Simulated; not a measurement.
# CH₄F₂O₂Si: a spread of methods and bases, part 2 of 2

Gaussian basis; the settings change from run to run. The steps go on from the part before.

## (6) wB97/pcseg-2

File in.yaml:

```yaml
crystal:
  periodic: [false, false, false]
  atoms:
    - {symbol: O, position_ang: [-1.059272, -1.747070, 0.380529]}
    - {symbol: Si, position_ang: [-0.168313, -0.512699, 0.981681]}
    - {symbol: C, position_ang: [0.346286, 0.685019, -0.437811]}
    - {symbol: O, position_ang: [1.188605, 0.112195, -1.321978]}
    - {symbol: F, position_ang: [-0.783616, 1.129912, -1.091852]}
    - {symbol: F, position_ang: [0.905804, 1.825435, 0.076992]}
    - {symbol: H, position_ang: [-1.865829, -1.533334, -0.091323]}
    - {symbol: H, position_ang: [1.044865, -1.096125, 1.587644]}
    - {symbol: H, position_ang: [-0.921557, 0.334958, 1.938428]}
    - {symbol: H, position_ang: [1.396328, 0.750509, -2.019209]}
basis:
  gaussian: {orbitals: pcseg-2}
hamiltonian: {xc: {name: wB97}}
output: {forces: true}
```

Command:

```
> dft run in.yaml --threads 4 --pin off --events-out ev --progress --plain --max-ram 10444MiB
```

Output:

```text
Functional definition: wB97
  name "wB97"
  cite "Chai & Head-Gordon, J. Chem. Phys. 128, 084106 (2008) doi:10.1063/1.2834918"
  cite "Becke, J. Chem. Phys. 107, 8554 (1997) doi:10.1063/1.475007"
  parameter omega = 0.4/bohr
  parameter cx1 = 1.13116
  parameter cx2 = -2.74915
  parameter cx3 = 12.0900
  parameter cx4 = -5.71642
  parameter css1 = -2.55352
  parameter css2 = 11.8926
  parameter css3 = -26.9452
  parameter css4 = 17.0927
  parameter cos1 = 3.99051
  parameter cos2 = -17.0066
  parameter cos3 = 1.07292
  parameter cos4 = 8.88211
  # The coefficients of nought are those of the uniform gas.
  exchange = spin_sum(e_x_unif_sr(omega)*poly(b97_u_x, 1, cx1, cx2, cx3, cx4)) + exact_x_lr(omega)
  correlation = spin_sum(e_c_pw_same_spin*poly(b97_u_same, 1, css1, css2, css3, css4))
      + integral(e_c_pw_opposite_spin*poly(b97_u_opposite, 1, cos1, cos2, cos3, cos4))
1244 factors; their error is unknown
374 factors; integrals over basis functions are off by at most 2.4e-5 eV
mean field evaluation 1: about -18505.0445 eV, gradient 6.8e1 eV
mean field evaluation 2: about -18504.6150 eV, gradient 7.2e1 eV
mean field evaluation 4: about -18512.1340 eV, gradient 2.4e0 eV
mean field evaluation 8: about -18512.1448 eV, gradient 4.2e-2 eV
mean field evaluation 16: about -18512.0808 eV, gradient 2.4e-4 eV
mean field -18512.08079392 eV, -680.3064212375 hartree, gradient 2.5e-5 eV, S^2 0.000000; 0 other end points of the search recorded, 0 dependent functions left out
the calculation of the forces begins
reference -18512.08078257 eV, -680.3064208203 hartree; 29, 29 occupied and 211, 211 virtual orbitals, 1244 factors
Total energy: -18512.08078257 eV, -680.3064208203 hartree
Atom 0 at    -1.059272    -1.747070     0.380529 Å, force    -0.195177     0.036774    -0.139523 eV/Å
Atom 1 at    -0.168313    -0.512699     0.981681 Å, force     0.149439     0.062216     0.197355 eV/Å
Atom 2 at     0.346286     0.685019    -0.437811 Å, force    -0.109299    -0.372470     0.345638 eV/Å
Atom 3 at     1.188605     0.112195    -1.321978 Å, force     0.220608     0.025345    -0.336821 eV/Å
Atom 4 at    -0.783616     1.129912    -1.091852 Å, force    -0.282694     0.119093    -0.200968 eV/Å
Atom 5 at     0.905804     1.825435     0.076992 Å, force     0.169944     0.313078     0.117831 eV/Å
Atom 6 at    -1.865829    -1.533334    -0.091323 Å, force     0.075872    -0.088466     0.048721 eV/Å
Atom 7 at     1.044865    -1.096125     1.587644 Å, force    -0.055072     0.059010    -0.042927 eV/Å
Atom 8 at    -0.921557     0.334958     1.938428 Å, force     0.035690    -0.043656    -0.071918 eV/Å
Atom 9 at     1.396328     0.750509    -2.019209 Å, force    -0.009310    -0.110925     0.082613 eV/Å
Dipole moment:    -0.104971     0.021757    -0.116500 e Å
```

Run time: 6.5 s. Hardware: 4 threads of Arm Neoverse V2, shared host; peak memory 0.46 GiB.

Largest force 0.520 eV/Å, dipole 0.76 D.

## (7) LC-wPBE/aug-cc-pVDZ

Edit in.yaml of step 6 so:

```diff
@@ -14,4 +14,4 @@
 basis:
-  gaussian: {orbitals: pcseg-2}
-hamiltonian: {xc: {name: wB97}}
+  gaussian: {orbitals: aug-cc-pVDZ}
+hamiltonian: {xc: {name: LC-wPBE}}
 output: {forces: true}
```

Launched as before.

Output:

```text
Functional definition: LC-wPBE
  name "LC-wPBE"
  cite "Vydrov & Scuseria, J. Chem. Phys. 125, 234109 (2006) doi:10.1063/1.2409292"
  cite "Heyd & Scuseria, J. Chem. Phys. 120, 7274 (2004) doi:10.1063/1.1668634"
  cite "Ernzerhof & Perdew, J. Chem. Phys. 109, 3313 (1998) doi:10.1063/1.476928"
  cite "Perdew, Burke & Ernzerhof, Phys. Rev. Lett. 77, 3865 (1996) doi:10.1103/PhysRevLett.77.3865"
  parent pbe
  parameter omega = 0.4/bohr
  exchange = pbe_x_sr(omega) + exact_x_lr(omega)
  correlation = pbe_c
1527 factors; their error is unknown
741 factors; integrals over basis functions are off by at most 8.5e-6 eV
mean field evaluation 1: about -18494.6161 eV, gradient 6.6e1 eV
mean field evaluation 2: about -18493.9366 eV, gradient 7.1e1 eV
mean field evaluation 4: about -18501.7821 eV, gradient 2.5e0 eV
mean field evaluation 8: about -18501.7904 eV, gradient 3.8e-2 eV
mean field evaluation 16: about -18501.7196 eV, gradient 6.2e-5 eV
mean field -18501.71964382 eV, -679.9256559945 hartree, gradient 6.2e-5 eV, S^2 0.000000; 0 other end points of the search recorded, 0 dependent functions left out
the calculation of the forces begins
reference -18501.71964384 eV, -679.9256559950 hartree; 29, 29 occupied and 149, 149 virtual orbitals, 1527 factors
Total energy: -18501.71964384 eV, -679.9256559950 hartree
Atom 0 at    -1.059272    -1.747070     0.380529 Å, force    -0.629075    -0.965635    -0.446231 eV/Å
Atom 1 at    -0.168313    -0.512699     0.981681 Å, force     0.663868     0.931959     0.439911 eV/Å
Atom 2 at     0.346286     0.685019    -0.437811 Å, force    -0.023190    -0.371567     0.188665 eV/Å
Atom 3 at     1.188605     0.112195    -1.321978 Å, force     0.166275    -0.115335    -0.170311 eV/Å
Atom 4 at    -0.783616     1.129912    -1.091852 Å, force    -0.311618     0.132489    -0.198844 eV/Å
Atom 5 at     0.905804     1.825435     0.076992 Å, force     0.185869     0.353226     0.154422 eV/Å
Atom 6 at    -1.865829    -1.533334    -0.091323 Å, force    -0.107625    -0.014759    -0.053845 eV/Å
Atom 7 at     1.044865    -1.096125     1.587644 Å, force     0.121674    -0.047882     0.042255 eV/Å
Atom 8 at    -0.921557     0.334958     1.938428 Å, force    -0.080260     0.071646     0.080698 eV/Å
Atom 9 at     1.396328     0.750509    -2.019209 Å, force     0.014082     0.025858    -0.036721 eV/Å
Dipole moment:    -0.099959     0.014453    -0.115816 e Å
```

It took 2.8 s on 4 threads of Arm Neoverse V2, shared host; peak memory 0.39 GiB.

Largest force 1.236 eV/Å, dipole 0.74 D.

## (8) B97M-V/6-31G*

Set apart from the defaults: atoms shaken by 0.15 Å, the search for lower states set to off.

File in.yaml:

```yaml
crystal:
  periodic: [false, false, false]
  atoms:
    - {symbol: O, position_ang: [-1.174582, -1.652573, 0.438760]}
    - {symbol: Si, position_ang: [-0.025461, -0.456203, 1.006868]}
    - {symbol: C, position_ang: [0.478667, 0.887493, -0.135481]}
    - {symbol: O, position_ang: [1.220916, 0.367084, -1.685085]}
    - {symbol: F, position_ang: [-0.737346, 1.264103, -1.123373]}
    - {symbol: F, position_ang: [0.587234, 1.834055, -0.079943]}
    - {symbol: H, position_ang: [-1.733099, -1.545361, 0.033803]}
    - {symbol: H, position_ang: [0.937455, -1.082837, 1.748552]}
    - {symbol: H, position_ang: [-0.761499, 0.344477, 2.075602]}
    - {symbol: H, position_ang: [1.491528, 0.708034, -1.964796]}
basis:
  gaussian: {orbitals: "6-31G*"}
hamiltonian: {xc: {name: B97M-V}}
scf: {lower_state_search: off}
```

The command is unchanged.

Output:

```text
Functional definition: B97M-V
  name "B97M-V"
  cite "Mardirossian & Head-Gordon, J. Chem. Phys. 142, 074111 (2015) doi:10.1063/1.4907719"
  cite "Becke, J. Chem. Phys. 107, 8554 (1997) doi:10.1063/1.475007"
  cite "Vydrov & Van Voorhis, J. Chem. Phys. 133, 244103 (2010) doi:10.1063/1.3521275"
  # Of w^i u^j: cxij and so on, Table III.
  parameter cx00 = 1.000
  parameter cx01 = 1.308
  parameter cx02 = 1.901
  parameter cx10 = 0.416
  parameter cx11 = 3.070
  parameter css00 = 1.000
  parameter css02 = -1.855
  parameter css10 = -5.668
  parameter css32 = -20.497
  parameter css42 = -20.364
  parameter cos00 = 1.000
  parameter cos01 = 1.573
  parameter cos03 = -6.298
  parameter cos10 = 2.535
  parameter cos32 = -6.427
  parameter b = 6.0
  parameter c = 0.01
  gx(w, u) = cx00 + cx01*u + cx02*u^2 + (cx10 + cx11*u)*w
  gss(w, u) = css00 + css02*u^2 + css10*w + (css32*w^3 + css42*w^4)*u^2
  gos(w, u) = cos00 + cos01*u + cos03*u^3 + cos10*w + cos32*w^3*u^2
  exchange = spin_sum(e_x_unif_s*gx(b97_w, b97_u_x))
  correlation = spin_sum(e_c_pw_mod_same_spin*gss(b97_w, b97_u_same))
      + integral(e_c_pw_mod_opposite_spin*gos(b97_w_opposite, b97_u_opposite)) + vv10(b, c)
these checks for a lower state are left out or cut short: stability, starts, cluster_reference, orbital_swaps, neighbouring_geometries, increment
1075 factors; their error is unknown
mean field evaluation 1: about -18449.5723 eV, gradient 1.0e2 eV
mean field evaluation 2: about -18210.3377 eV, gradient 2.6e2 eV
mean field evaluation 4: about -18465.5282 eV, gradient 3.8e1 eV
mean field evaluation 8: about -18468.2065 eV, gradient 2.3e-1 eV
mean field evaluation 16: about -18468.1306 eV, gradient 3.8e-4 eV
mean field -18468.13059465 eV, -678.6912812048 hartree, gradient 2.9e-6 eV, S^2 0.000000; 0 other end points of the search recorded, 0 dependent functions left out
reference -18468.13063920 eV, -678.6912828420 hartree; 29, 29 occupied and 73, 73 virtual orbitals, 1075 factors
Total energy: -18468.13063920 eV, -678.6912828420 hartree
Checks for a lower state left out: stability, starts, cluster_reference, orbital_swaps, neighbouring_geometries, increment
```

Run time: 2.2 s. Hardware: 4 threads of Arm Neoverse V2, shared host.

## (9) B3LYP/def2-TZVPD

This run has charge +1, multiplicity 2, coordinates scaled by 1.12, the search for lower states set to light.

File in.yaml:

```yaml
crystal:
  periodic: [false, false, false]
  atoms:
    - {symbol: O, position_ang: [-1.186385, -1.956718, 0.426193]}
    - {symbol: Si, position_ang: [-0.188511, -0.574223, 1.099483]}
    - {symbol: C, position_ang: [0.387840, 0.767222, -0.490349]}
    - {symbol: O, position_ang: [1.331238, 0.125659, -1.480615]}
    - {symbol: F, position_ang: [-0.877650, 1.265501, -1.222875]}
    - {symbol: F, position_ang: [1.014500, 2.044487, 0.086231]}
    - {symbol: H, position_ang: [-2.089728, -1.717334, -0.102282]}
    - {symbol: H, position_ang: [1.170249, -1.227660, 1.778161]}
    - {symbol: H, position_ang: [-1.032144, 0.375153, 2.171040]}
    - {symbol: H, position_ang: [1.563887, 0.840570, -2.261514]}
basis:
  gaussian: {orbitals: def2-TZVPD}
total_charge: 1
magnetization: {spin_polarized: true, initial_magnetization: 1}
hamiltonian: {xc: {name: B3LYP}}
scf: {lower_state_search: light}
```

Same command.

Output:

```text
Functional definition: B3LYP
  name "B3LYP"
  cite "Stephens, Devlin, Chabalowski & Frisch, J. Phys. Chem. 98, 11623 (1994) doi:10.1021/j100096a001"
  cite "Becke, Phys. Rev. A 38, 3098 (1988) doi:10.1103/PhysRevA.38.3098"
  cite "Lee, Yang & Parr, Phys. Rev. B 37, 785 (1988) doi:10.1103/PhysRevB.37.785"
  cite "Vosko, Wilk & Nusair, Can. J. Phys. 58, 1200 (1980) doi:10.1139/p80-159"
  parameter a0 = 0.2
  parameter ax = 0.72
  parameter ac = 0.81
  exchange = (1 - a0 - ax)*slater_x + ax*b88_x + a0*exact_x
  correlation = (1 - ac)*vwn_rpa_c + ac*lyp_c
1429 factors; their error is unknown
mean field evaluation 1: about -18478.3618 eV, gradient 8.0e1 eV
mean field evaluation 2: about -18273.6649 eV, gradient 2.1e2 eV
mean field evaluation 4: about -18491.2348 eV, gradient 4.3e1 eV
mean field evaluation 8: about -18500.3418 eV, gradient 5.2e0 eV
mean field evaluation 16: about -18500.5393 eV, gradient 3.1e-1 eV
mean field evaluation 32: about -18500.5399 eV, gradient 2.1e-4 eV
mean field -18500.53993020 eV, -679.8823023186 hartree, gradient 4.8e-6 eV, S^2 0.762756; 5 other end points of the search recorded, 0 dependent functions left out
reference -18500.54025152 eV, -679.8823141268 hartree; 29, 28 occupied and 247, 248 virtual orbitals, 1429 factors
Total energy: -18500.54025152 eV, -679.8823141268 hartree
```

It took 25 s on 4 threads of Arm Neoverse V2, shared host; peak memory 1.1 GiB.

⟨S²⟩ 0.763.

## (10) wPBEh/aug-pcseg-2

Set apart from the defaults: coordinates scaled by 1.12, density fitting with cc-pVTZ-jkfit, relativity set to none, high accuracy.

Edit in.yaml of step 9 so:

```diff
@@ -14,6 +14,4 @@
 basis:
-  gaussian: {orbitals: def2-TZVPD}
-total_charge: 1
-magnetization: {spin_polarized: true, initial_magnetization: 1}
-hamiltonian: {xc: {name: B3LYP}}
-scf: {lower_state_search: light}
+  gaussian: {orbitals: aug-pcseg-2, fitting: {mean_field: cc-pVTZ-jkfit}}
+hamiltonian: {xc: {name: wPBEh}, pseudopotentials: {relativity: none}}
+accuracy: high
```

Launched as before.

Output:

```text
Functional definition: wPBEh
  name "wPBEh"
  cite "Heyd, Scuseria & Ernzerhof, J. Chem. Phys. 118, 8207 (2003) doi:10.1063/1.1564060"
  cite "Krukau, Vydrov, Izmaylov & Scuseria, J. Chem. Phys. 125, 224106 (2006) doi:10.1063/1.2404663"
  cite "Heyd & Scuseria, J. Chem. Phys. 120, 7274 (2004) doi:10.1063/1.1668634"
  cite "Ernzerhof & Perdew, J. Chem. Phys. 109, 3313 (1998) doi:10.1063/1.476928"
  cite "Perdew, Burke & Ernzerhof, Phys. Rev. Lett. 77, 3865 (1996) doi:10.1103/PhysRevLett.77.3865"
  parent pbe
  parameter a = 0.25
  parameter omega = 0.11/bohr
  exchange = wpbe_x - a*pbe_x_sr(omega) + a*exact_x_sr(omega)
  correlation = pbe_c
636 factors; integrals over basis functions are off by at most 8.3e-1 eV
636 factors; integrals over basis functions are off by at most 1.3e-5 eV
mean field evaluation 1: about -18489.6319 eV, gradient 7.3e1 eV
mean field evaluation 2: about -18453.1313 eV, gradient 1.5e2 eV
mean field evaluation 4: about -18497.9769 eV, gradient 9.6e0 eV
mean field evaluation 8: about -18498.1113 eV, gradient 1.8e-1 eV
mean field evaluation 16: about -18498.1114 eV, gradient 1.1e-4 eV
mean field -18498.11135577 eV, -679.7930538544 hartree, gradient 2.5e-8 eV, S^2 0.000000; 0 other end points of the search recorded, 0 dependent functions left out
reference -18498.11136356 eV, -679.7930541405 hartree; 29, 29 occupied and 343, 343 virtual orbitals, 636 factors
Total energy: -18498.11136356 eV, -679.7930541405 hartree
```

Run time: 11 s. Hardware: 4 threads of Arm Neoverse V2, shared host; peak memory 1.4 GiB.

## (11) All runs side by side

| level | charge | multiplicity | geometry | functions | energy (eV) | time |
| --- | --- | --- | --- | --- | --- | --- |
| wB97X/aug-pcseg-2 | 0 | 1 | relaxed | 372 | -18511.437 | 88 s |
| HSE06/cc-pVDZ | 0 | 1 | shaken | 108 | -18494.061 | 1.2 s |
| wB97X/STO-3G | 1 | 2 | shaken | 38 | -18227.630 | 8 s |
| SPW92/ANO-RCC-VTZP | 1 | 2 | relaxed | 240 | -18422.887 | 3.6 s |
| wB97/pcseg-2 | 0 | 1 | relaxed | 240 | -18512.081 | 6.5 s |
| LC-wPBE/aug-cc-pVDZ | 0 | 1 | relaxed | 178 | -18501.720 | 2.8 s |
| B97M-V/6-31G* | 0 | 1 | shaken | 102 | -18468.131 | 2.2 s |
| B3LYP/def2-TZVPD | 1 | 2 | scaled | 276 | -18500.540 | 25 s |
| wPBEh/aug-pcseg-2 | 0 | 1 | scaled | 372 | -18498.111 | 11 s |

## (12) What came out

The summary covers parts 1 to 2.

| quantity | value |
| --- | --- |
| runs | 9 |
| quickest | HSE06/cc-pVDZ, 1.2 s |
| slowest | wB97X/aug-pcseg-2, 88 s |
| spread of total energies, same state and geometry | 10.4 eV |
| dipole, same state and geometry | 0.74 to 0.77 D |

What this shows: wB97X/aug-pcseg-2 took 70 times as long as HSE06/cc-pVDZ. The jobs differ in tasks and options as well as level. Total energies at one charge and spin differ by 10 eV between levels, so only differences within one level mean anything. At the PBE0-D4/def2-TZVP geometry and in the same state, runs without warnings or point charges leave forces up to 1.24 eV/Å (LC-wPBE/aug-cc-pVDZ). At that geometry and state the dipole changes by 4 % between the lowest and highest value.
